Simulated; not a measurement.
# H₇InN₂OSi: a spread of methods and bases

Aim: run H₇InN₂OSi under a spread of inputs, and see what each costs and gives.

Computed with an electronic-structure code, Gaussian basis. Level: the settings change from run to run.

## 1. The relaxed structure

An earlier PBE0-D4 in a triple-zeta def2 set relaxation fixed the geometry. In takes a core potential in def2 sets; no spin-orbit term is included.

SMILES `[NH2][In]([NH2])[O][SiH3]`, 12 atoms, charge 0, spin multiplicity 1.

Atoms are counted from 1 here; the program's logs count them from 0.

Bond lengths: N1–In2 2.006 Å, N1–H6 1.010 Å, N1–H7 1.011 Å, In2–N3 2.010 Å, In2–O4 1.993 Å, N3–H8 1.011 Å, N3–H9 1.010 Å, O4–Si5 1.620 Å, Si5–H10 1.490 Å, Si5–H11 1.499 Å, Si5–H12 1.491 Å. Angles: In2–N1–H6 116.7°, In2–N1–H7 113.9°, H6–N1–H7 109.0°, N1–In2–N3 133.5°, N1–In2–O4 112.2°, N3–In2–O4 114.4°, In2–N3–H8 114.0°, In2–N3–H9 116.7°, H8–N3–H9 109.0°, In2–O4–Si5 135.9°, O4–Si5–H10 110.8°, O4–Si5–H11 111.7°, O4–Si5–H12 111.3°, H10–Si5–H11 107.4°, H10–Si5–H12 108.1°, H11–Si5–H12 107.3°.

## 2. PBE/x2c-TZVPPall

Set apart from the defaults: charge +1, multiplicity 2, restricted open-shell orbitals, coordinates scaled by 0.92, a point charge of 2.00 e beside it.

Contents of in.yaml:

```yaml
crystal:
  periodic: [false, false, false]
  atoms:
    - {symbol: N, position_ang: [-1.837476, 0.090303, 1.845362]}
    - {symbol: In, position_ang: [-0.547049, -0.382910, 0.613923]}
    - {symbol: N, position_ang: [0.277435, -1.981755, 0.186419]}
    - {symbol: O, position_ang: [0.010756, 1.047309, -0.388256]}
    - {symbol: Si, position_ang: [1.077024, 1.293834, -1.399982]}
    - {symbol: H, position_ang: [-2.450114, -0.566874, 2.082070]}
    - {symbol: H, position_ang: [-2.297433, 0.868833, 1.628384]}
    - {symbol: H, position_ang: [1.104950, -1.882710, -0.226650]}
    - {symbol: H, position_ang: [0.353633, -2.608042, 0.868614]}
    - {symbol: H, position_ang: [1.823555, 2.393533, -1.064006]}
    - {symbol: H, position_ang: [1.940816, 0.223974, -1.499798]}
    - {symbol: H, position_ang: [0.543902, 1.504504, -2.646079]}
basis:
  gaussian: {orbitals: x2c-TZVPPall, point_charges: [{charge: 2.00, position_ang: [6.698, 0.180, 0.278]}]}
total_charge: 1
magnetization: {spin_polarized: false, initial_magnetization: 1}
hamiltonian: {xc: {name: PBE}}
output: {forces: true}
```

On the command line:

```bash
dft run in.yaml --threads 4 --pin off --events-out ev --progress --plain --max-ram 11315MiB
```

Output:

```text
Functional definition: PBE
  name "PBE"
  cite "Perdew, Burke & Ernzerhof, Phys. Rev. Lett. 77, 3865 (1996) doi:10.1103/PhysRevLett.77.3865"
  parent pbe
  parameter kappa = 0.804
  parameter beta = 0.06672455060314922
  exchange = pbe_x(kappa = kappa, mu = beta*pi^2/3)
  correlation = pbe_c(beta = beta)
1729 factors; their error is unknown
mean field evaluation 1: about -172990.6510 eV, gradient 1.6e2 eV
mean field evaluation 2: about -172668.9485 eV, gradient 3.2e2 eV
mean field evaluation 4: about -172975.2917 eV, gradient 1.1e2 eV
mean field evaluation 8: about -173036.1335 eV, gradient 1.6e1 eV
mean field evaluation 16: about -173037.0501 eV, gradient 8.5e-5 eV
mean field evaluation 32: about -173036.9464 eV, gradient 5.3e0 eV
mean field evaluation 64: about -173037.1709 eV, gradient 6.3e-2 eV
mean field evaluation 96: about -172971.7295 eV, gradient 1.2e2 eV
mean field evaluation 128: about -173037.1325 eV, gradient 1.2e0 eV
mean field -173037.20934598 eV, -6359.0001546317 hartree, gradient 4.4e-6 eV, S^2 0.750000; 13 other end points of the search recorded, 0 dependent functions left out
the calculation of the forces begins
reference -173037.20939482 eV, -6359.0001564265 hartree; 46, 45 occupied and 247, 248 virtual orbitals, 1729 factors
Total energy: -173037.20939482 eV, -6359.0001564265 hartree
Relativity: scalar
Atom 0 at    -1.837476     0.090303     1.845362 Å, force     1.621080     0.318344     1.712292 eV/Å
Atom 1 at    -0.547049    -0.382910     0.613923 Å, force    -0.497243    -0.986748     0.558319 eV/Å
Atom 2 at     0.277435    -1.981755     0.186419 Å, force    -1.818399    -0.635176    -1.704021 eV/Å
Atom 3 at     0.010756     1.047309    -0.388256 Å, force    -3.340381     2.398005     2.520997 eV/Å
Atom 4 at     1.077024     1.293834    -1.399982 Å, force     2.502160     0.878761    -3.464048 eV/Å
Atom 5 at    -2.450114    -0.566874     2.082070 Å, force    -3.495859    -3.659288     2.110503 eV/Å
Atom 6 at    -2.297433     0.868833     1.628384 Å, force    -2.539480     4.858667    -0.418653 eV/Å
Atom 7 at     1.104950    -1.882710    -0.226650 Å, force     4.309817     0.056593    -2.859422 eV/Å
Atom 8 at     0.353633    -2.608042     0.868614 Å, force     0.166184    -3.983866     3.511455 eV/Å
Atom 9 at     1.823555     2.393533    -1.064006 Å, force     1.683252     2.459516     0.779299 eV/Å
Atom 10 at     1.940816     0.223974    -1.499798 Å, force     1.962352    -2.275794    -0.055334 eV/Å
Atom 11 at     0.543902     1.504504    -2.646079 Å, force    -0.986045     0.508683    -2.658139 eV/Å
Dipole moment:    -0.809699    -0.437777     0.590604 e Å
```

It took 30 s on 4 threads of Intel Xeon Platinum 8488C, shared host; peak memory 1.2 GiB.

Largest force 5.498 eV/Å.

## 3. PBEsol/def2-mTZVP

Set apart from the defaults: multiplicity 3, high accuracy.

Contents of in.yaml:

```yaml
crystal:
  periodic: [false, false, false]
  atoms:
    - {symbol: N, position_ang: [-1.997256, 0.098156, 2.005828]}
    - {symbol: In, position_ang: [-0.594619, -0.416206, 0.667308]}
    - {symbol: N, position_ang: [0.301560, -2.154082, 0.202629]}
    - {symbol: O, position_ang: [0.011691, 1.138379, -0.422017]}
    - {symbol: Si, position_ang: [1.170679, 1.406342, -1.521720]}
    - {symbol: H, position_ang: [-2.663167, -0.616167, 2.263119]}
    - {symbol: H, position_ang: [-2.497210, 0.944383, 1.769982]}
    - {symbol: H, position_ang: [1.201033, -2.046424, -0.246359]}
    - {symbol: H, position_ang: [0.384384, -2.834828, 0.944146]}
    - {symbol: H, position_ang: [1.982125, 2.601666, -1.156528]}
    - {symbol: H, position_ang: [2.109583, 0.243450, -1.630215]}
    - {symbol: H, position_ang: [0.591198, 1.635331, -2.876173]}
basis:
  gaussian: {orbitals: def2-mTZVP}
magnetization: {spin_polarized: true, initial_magnetization: 2}
hamiltonian: {xc: {name: PBEsol}}
accuracy: high
output: {forces: true}
```

The command is unchanged.

Output:

```text
Functional definition: PBEsol
  name "PBEsol"
  cite "Perdew et al., Phys. Rev. Lett. 100, 136406 (2008) doi:10.1103/PhysRevLett.100.136406"
  cite "Perdew, Burke & Ernzerhof, Phys. Rev. Lett. 77, 3865 (1996) doi:10.1103/PhysRevLett.77.3865"
  parent pbesol
  exchange = pbesol_x
  correlation = pbesol_c
2915 factors; integrals over basis functions are off by at most 1.3e-8 eV
mean field evaluation 1: about -18109.5499 eV, gradient 9.0e1 eV
mean field evaluation 2: about -17751.5932 eV, gradient 2.1e2 eV
mean field evaluation 4: about -18119.1728 eV, gradient 5.4e1 eV
mean field evaluation 8: about -18138.0749 eV, gradient 2.8e1 eV
mean field evaluation 16: about -18142.6835 eV, gradient 2.4e0 eV
mean field evaluation 32: about -18140.2288 eV, gradient 9.7e0 eV
mean field evaluation 64: about -18140.9820 eV, gradient 4.4e0 eV
mean field -18142.72891103 eV, -666.7329898970 hartree, gradient 4.8e-8 eV, S^2 2.004323; 10 other end points of the search recorded, 0 dependent functions left out
the calculation of the forces begins
reference -18142.72891765 eV, -666.7329901403 hartree; 33, 31 occupied and 108, 110 virtual orbitals, 2915 factors
Total energy: -18142.72891765 eV, -666.7329901403 hartree
Atom 0 at    -1.997256     0.098156     2.005828 Å, force    -0.989140     0.344786     0.621825 eV/Å
Atom 1 at    -0.594619    -0.416206     0.667308 Å, force     0.141590     0.506149    -0.141615 eV/Å
Atom 2 at     0.301560    -2.154082     0.202629 Å, force     0.615129    -1.162089    -0.382108 eV/Å
Atom 3 at     0.011691     1.138379    -0.422017 Å, force    -0.193174     0.953312    -0.122560 eV/Å
Atom 4 at     1.170679     1.406342    -1.521720 Å, force     0.241183     0.147725    -0.430579 eV/Å
Atom 5 at    -2.663167    -0.616167     2.263119 Å, force    -0.627856    -0.641140     0.584887 eV/Å
Atom 6 at    -2.497210     0.944383     1.769982 Å, force    -0.413378     1.015130     0.270097 eV/Å
Atom 7 at     1.201033    -2.046424    -0.246359 Å, force     0.818863    -0.232370    -0.787784 eV/Å
Atom 8 at     0.384384    -2.834828     0.944146 Å, force     0.039564    -0.949917     0.616030 eV/Å
Atom 9 at     1.982125     2.601666    -1.156528 Å, force     0.198804     0.202802     0.068831 eV/Å
Atom 10 at     2.109583     0.243450    -1.630215 Å, force     0.210741    -0.210200    -0.039495 eV/Å
Atom 11 at     0.591198     1.635331    -2.876173 Å, force    -0.042326     0.025813    -0.257530 eV/Å
Dipole moment:    -0.216702    -0.464238     0.328656 e Å
```

It took 15 s on 4 threads of Intel Xeon Platinum 8488C, shared host; peak memory 0.68 GiB.

Largest force 1.369 eV/Å, dipole 2.92 D, ⟨S²⟩ 2.004.

## 4. r2SCANh/def2-TZVP

Options: high accuracy.

Edit in.yaml of step 3 so:

```diff
@@ -16,5 +16,4 @@
 basis:
-  gaussian: {orbitals: def2-mTZVP}
-magnetization: {spin_polarized: true, initial_magnetization: 2}
-hamiltonian: {xc: {name: PBEsol}}
+  gaussian: {orbitals: def2-TZVP}
+hamiltonian: {xc: {name: r2SCANh}}
 accuracy: high
```

The command is unchanged.

Output:

```text
Functional definition: r2SCANh
  name "r2SCANh"
  cite "Bursch, Neugebauer, Ehlert & Grimme, J. Chem. Phys. 156, 134105 (2022) doi:10.1063/5.0086040"
  cite "Furness, Kaplan, Ning, Perdew & Sun, J. Phys. Chem. Lett. 11, 8208 (2020) doi:10.1021/acs.jpclett.0c02405"
  cite "Furness, Kaplan, Ning, Perdew & Sun, J. Phys. Chem. Lett. 11, 9248 (2020) doi:10.1021/acs.jpclett.0c03077"
  parent r2scan
  parameter a = 0.1
  parameter k0 = 0.174
  parameter k1 = 0.065
  parameter a1 = 4.9479
  exchange = (1 - a)*r2scan_x(k0 = k0, k1 = k1, a1 = a1) + a*exact_x
  correlation = r2scan_c
4270 factors; integrals over basis functions are off by at most 2.2e-8 eV
mean field evaluation 1: about -18173.5277 eV, gradient 1.1e2 eV
mean field evaluation 2: about -18117.0818 eV, gradient 1.8e2 eV
mean field evaluation 4: about -18193.9281 eV, gradient 2.0e1 eV
mean field evaluation 8: about -18194.7702 eV, gradient 7.6e-1 eV
mean field evaluation 16: about -18194.7713 eV, gradient 4.9e-5 eV
mean field -18194.77130918 eV, -668.6455127535 hartree, gradient 1.2e-8 eV, S^2 0.000000; 0 other end points of the search recorded, 0 dependent functions left out
the calculation of the forces begins
reference -18194.77131071 eV, -668.6455128096 hartree; 32, 32 occupied and 190, 190 virtual orbitals, 4270 factors
Total energy: -18194.77131071 eV, -668.6455128096 hartree
Atom 0 at    -1.997256     0.098156     2.005828 Å, force    -0.028828     0.019233     0.026704 eV/Å
Atom 1 at    -0.594619    -0.416206     0.667308 Å, force     0.001494     0.000362    -0.000446 eV/Å
Atom 2 at     0.301560    -2.154082     0.202629 Å, force     0.025677    -0.036895    -0.020956 eV/Å
Atom 3 at     0.011691     1.138379    -0.422017 Å, force     0.044222     0.014563    -0.044295 eV/Å
Atom 4 at     1.170679     1.406342    -1.521720 Å, force    -0.003480     0.002510     0.002756 eV/Å
Atom 5 at    -2.663167    -0.616167     2.263119 Å, force     0.015135     0.032262    -0.018168 eV/Å
Atom 6 at    -2.497210     0.944383     1.769982 Å, force     0.007095    -0.036625     0.001525 eV/Å
Atom 7 at     1.201033    -2.046424    -0.246359 Å, force    -0.025286    -0.007647     0.030054 eV/Å
Atom 8 at     0.384384    -2.834828     0.944146 Å, force     0.010171     0.026076    -0.022050 eV/Å
Atom 9 at     1.982125     2.601666    -1.156528 Å, force    -0.035765    -0.053975    -0.019596 eV/Å
Atom 10 at     2.109583     0.243450    -1.630215 Å, force    -0.039101     0.049265     0.003634 eV/Å
Atom 11 at     0.591198     1.635331    -2.876173 Å, force     0.028665    -0.009129     0.060840 eV/Å
Dipole moment:    -0.232641    -0.430038     0.352092 e Å
```

Run time: 17 s. Hardware: 4 threads of Intel Xeon Platinum 8488C, shared host; peak memory 1.6 GiB.

Largest force 0.068 eV/Å, dipole 2.89 D.

## 5. wPBEh/def2-mTZVPP

Edit in.yaml of step 4 so:

```diff
@@ -16,5 +16,3 @@
 basis:
-  gaussian: {orbitals: def2-TZVP}
-hamiltonian: {xc: {name: r2SCANh}}
-accuracy: high
-output: {forces: true}
+  gaussian: {orbitals: def2-mTZVPP}
+hamiltonian: {xc: {name: wPBEh}}
```

The command is unchanged.

Output:

```text
Functional definition: wPBEh
  name "wPBEh"
  cite "Heyd, Scuseria & Ernzerhof, J. Chem. Phys. 118, 8207 (2003) doi:10.1063/1.1564060"
  cite "Krukau, Vydrov, Izmaylov & Scuseria, J. Chem. Phys. 125, 224106 (2006) doi:10.1063/1.2404663"
  cite "Heyd & Scuseria, J. Chem. Phys. 120, 7274 (2004) doi:10.1063/1.1668634"
  cite "Ernzerhof & Perdew, J. Chem. Phys. 109, 3313 (1998) doi:10.1063/1.476928"
  cite "Perdew, Burke & Ernzerhof, Phys. Rev. Lett. 77, 3865 (1996) doi:10.1103/PhysRevLett.77.3865"
  parent pbe
  parameter a = 0.25
  parameter omega = 0.11/bohr
  exchange = wpbe_x - a*pbe_x_sr(omega) + a*exact_x_sr(omega)
  correlation = pbe_c
1558 factors; their error is unknown
131 factors; integrals over basis functions are off by at most 3.9e-7 eV
mean field evaluation 1: about -18168.8229 eV, gradient 1.0e2 eV
mean field evaluation 2: about -18115.3329 eV, gradient 1.8e2 eV
mean field evaluation 4: about -18187.3147 eV, gradient 2.0e1 eV
mean field evaluation 8: about -18188.1808 eV, gradient 2.0e-1 eV
mean field evaluation 16: about -18188.1808 eV, gradient 4.6e-5 eV
mean field -18188.18084678 eV, -668.4033177274 hartree, gradient 4.6e-5 eV, S^2 0.000000; 0 other end points of the search recorded, 0 dependent functions left out
reference -18188.18091188 eV, -668.4033201198 hartree; 32, 32 occupied and 138, 138 virtual orbitals, 1558 factors
Total energy: -18188.18091188 eV, -668.4033201198 hartree
```

It took 2.1 s on 4 threads of Intel Xeon Platinum 8488C, shared host.

## 6. B97M-V/def2-TZVPP

Edit in.yaml of step 5 so:

```diff
@@ -16,3 +16,4 @@
 basis:
-  gaussian: {orbitals: def2-mTZVPP}
-hamiltonian: {xc: {name: wPBEh}}
+  gaussian: {orbitals: def2-TZVPP}
+hamiltonian: {xc: {name: B97M-V}}
+output: {forces: true}
```

Same command.

Output:

```text
Functional definition: B97M-V
  name "B97M-V"
  cite "Mardirossian & Head-Gordon, J. Chem. Phys. 142, 074111 (2015) doi:10.1063/1.4907719"
  cite "Becke, J. Chem. Phys. 107, 8554 (1997) doi:10.1063/1.475007"
  cite "Vydrov & Van Voorhis, J. Chem. Phys. 133, 244103 (2010) doi:10.1063/1.3521275"
  # Of w^i u^j: cxij and so on, Table III.
  parameter cx00 = 1.000
  parameter cx01 = 1.308
  parameter cx02 = 1.901
  parameter cx10 = 0.416
  parameter cx11 = 3.070
  parameter css00 = 1.000
  parameter css02 = -1.855
  parameter css10 = -5.668
  parameter css32 = -20.497
  parameter css42 = -20.364
  parameter cos00 = 1.000
  parameter cos01 = 1.573
  parameter cos03 = -6.298
  parameter cos10 = 2.535
  parameter cos32 = -6.427
  parameter b = 6.0
  parameter c = 0.01
  gx(w, u) = cx00 + cx01*u + cx02*u^2 + (cx10 + cx11*u)*w
  gss(w, u) = css00 + css02*u^2 + css10*w + (css32*w^3 + css42*w^4)*u^2
  gos(w, u) = cos00 + cos01*u + cos03*u^3 + cos10*w + cos32*w^3*u^2
  exchange = spin_sum(e_x_unif_s*gx(b97_w, b97_u_x))
  correlation = spin_sum(e_c_pw_mod_same_spin*gss(b97_w, b97_u_same))
      + integral(e_c_pw_mod_opposite_spin*gos(b97_w_opposite, b97_u_opposite)) + vv10(b, c)
1550 factors; their error is unknown
mean field evaluation 1: about -18169.6987 eV, gradient 1.1e2 eV
mean field evaluation 2: about -18080.4041 eV, gradient 2.1e2 eV
mean field evaluation 4: about -18192.1406 eV, gradient 3.1e1 eV
mean field evaluation 8: about -18193.9888 eV, gradient 2.5e-1 eV
mean field evaluation 16: about -18193.9674 eV, gradient 4.8e-3 eV
mean field -18193.96742789 eV, -668.6159706610 hartree, gradient 1.7e-5 eV, S^2 0.000000; 0 other end points of the search recorded, 0 dependent functions left out
the calculation of the forces begins
reference -18193.96752274 eV, -668.6159741466 hartree; 32, 32 occupied and 251, 251 virtual orbitals, 1550 factors
Total energy: -18193.96752274 eV, -668.6159741466 hartree
Atom 0 at    -1.997256     0.098156     2.005828 Å, force    -0.239132     0.117569     0.208112 eV/Å
Atom 1 at    -0.594619    -0.416206     0.667308 Å, force     0.006561    -0.011831    -0.001120 eV/Å
Atom 2 at     0.301560    -2.154082     0.202629 Å, force     0.163427    -0.282786    -0.086367 eV/Å
Atom 3 at     0.011691     1.138379    -0.422017 Å, force     0.255045     0.171607    -0.284327 eV/Å
Atom 4 at     1.170679     1.406342    -1.521720 Å, force    -0.211745    -0.014656     0.188387 eV/Å
Atom 5 at    -2.663167    -0.616167     2.263119 Å, force     0.069740     0.179072    -0.090517 eV/Å
Atom 6 at    -2.497210     0.944383     1.769982 Å, force     0.021589    -0.207872     0.038302 eV/Å
Atom 7 at     1.201033    -2.046424    -0.246359 Å, force    -0.124687    -0.052139     0.146924 eV/Å
Atom 8 at     0.384384    -2.834828     0.944146 Å, force     0.066264     0.137149    -0.139664 eV/Å
Atom 9 at     1.982125     2.601666    -1.156528 Å, force    -0.029041    -0.062344    -0.033340 eV/Å
Atom 10 at     2.109583     0.243450    -1.630215 Å, force    -0.023076     0.036571    -0.004360 eV/Å
Atom 11 at     0.591198     1.635331    -2.876173 Å, force     0.045054    -0.010341     0.057971 eV/Å
Dipole moment:    -0.258490    -0.435321     0.376673 e Å
```

Run time: 8.5 s. Hardware: 4 threads of Intel Xeon Platinum 8488C, shared host.

Largest force 0.419 eV/Å, dipole 3.03 D.

## 7. PBE-QIDH/def2-SVP

This run has multiplicity 3, a grid of angular degree 47.

Edit in.yaml of step 6 so:

```diff
@@ -16,4 +16,5 @@
 basis:
-  gaussian: {orbitals: def2-TZVPP}
-hamiltonian: {xc: {name: B97M-V}}
+  gaussian: {orbitals: def2-SVP, final_grid: {core_spheres: 20, valence_spheres: 16, degree: 47}}
+magnetization: {spin_polarized: true, initial_magnetization: 2}
+hamiltonian: {xc: {name: PBE-QIDH}}
 output: {forces: true}
```

The command is unchanged.

Output:

```text
Functional definition: PBE-QIDH
  name "PBE-QIDH"
  cite "Brémond, Sancho-García, Pérez-Jiménez & Adamo, J. Chem. Phys. 141, 031101 (2014) doi:10.1063/1.4890314"
  cite "Perdew, Burke & Ernzerhof, Phys. Rev. Lett. 77, 3865 (1996) doi:10.1103/PhysRevLett.77.3865"
  parameter a = 3^(-1/3)
  parameter c = 1/3
  exchange = (1 - a)*pbe_x + a*exact_x
  correlation = (1 - c)*pbe_c + c*(mp2_os + mp2_ss)
1280 factors; integrals over basis functions are off by at most 1.3e-3 eV
mean field evaluation 1: about -18141.0194 eV, gradient 4.8e1 eV
mean field evaluation 2: about -18141.0341 eV, gradient 4.8e1 eV
mean field evaluation 4: about -18150.5670 eV, gradient 1.5e1 eV
mean field evaluation 8: about -18153.7610 eV, gradient 5.7e0 eV
mean field evaluation 16: about -18154.2923 eV, gradient 6.6e-2 eV
mean field evaluation 32: about -18154.2926 eV, gradient 1.4e-5 eV
mean field evaluation 64: about -18141.8478 eV, gradient 4.3e1 eV
mean field evaluation 96: about -18154.3169 eV, gradient 2.3e-2 eV
mean field -18154.31690927 eV, -667.1588409776 hartree, gradient 2.7e-6 eV, S^2 2.009862; 6 other end points of the search recorded, 0 dependent functions left out
12 core orbitals not correlated: weight in the atoms' cores, before any rotation towards them, 1.000 or more for the frozen orbitals, at most 0.000 for the correlated occupied ones
reference -18154.31692673 eV, -667.1588416193 hartree; 21, 19 occupied and 88, 90 virtual orbitals, 1280 factors
second order -21.59742376 eV of doubles, -0.00000000 eV of singles
the calculation of the forces begins
Total energy: -18161.51606798 eV, -667.4234051806 hartree
Atom 0 at    -1.997256     0.098156     2.005828 Å, force    -0.665354     0.162484     0.296468 eV/Å
Atom 1 at    -0.594619    -0.416206     0.667308 Å, force    -1.649531     3.555015     1.458697 eV/Å
Atom 2 at     0.301560    -2.154082     0.202629 Å, force     1.775947    -2.947398    -0.904648 eV/Å
Atom 3 at     0.011691     1.138379    -0.422017 Å, force    -0.149816     0.389589    -0.313433 eV/Å
Atom 4 at     1.170679     1.406342    -1.521720 Å, force     0.174918     0.342466    -0.210312 eV/Å
Atom 5 at    -2.663167    -0.616167     2.263119 Å, force    -0.195839    -0.120762     0.170599 eV/Å
Atom 6 at    -2.497210     0.944383     1.769982 Å, force    -0.221111     0.266887     0.074788 eV/Å
Atom 7 at     1.201033    -2.046424    -0.246359 Å, force     0.821221    -0.374016    -0.866923 eV/Å
Atom 8 at     0.384384    -2.834828     0.944146 Å, force    -0.076581    -1.135411     0.461844 eV/Å
Atom 9 at     1.982125     2.601666    -1.156528 Å, force     0.043771    -0.077781    -0.092769 eV/Å
Atom 10 at     2.109583     0.243450    -1.630215 Å, force     0.036815    -0.027971    -0.057370 eV/Å
Atom 11 at     0.591198     1.635331    -2.876173 Å, force     0.105560    -0.033101    -0.016940 eV/Å
Dipole moment:    -0.023672    -1.121687    -0.064139 e Å
```

Wall time 21 s (4 threads of Intel Xeon Platinum 8488C, shared host); peak memory 0.73 GiB.

Largest force 4.182 eV/Å, dipole 5.40 D, ⟨S²⟩ 2.010.

(Part 1 of 2 ends here.)
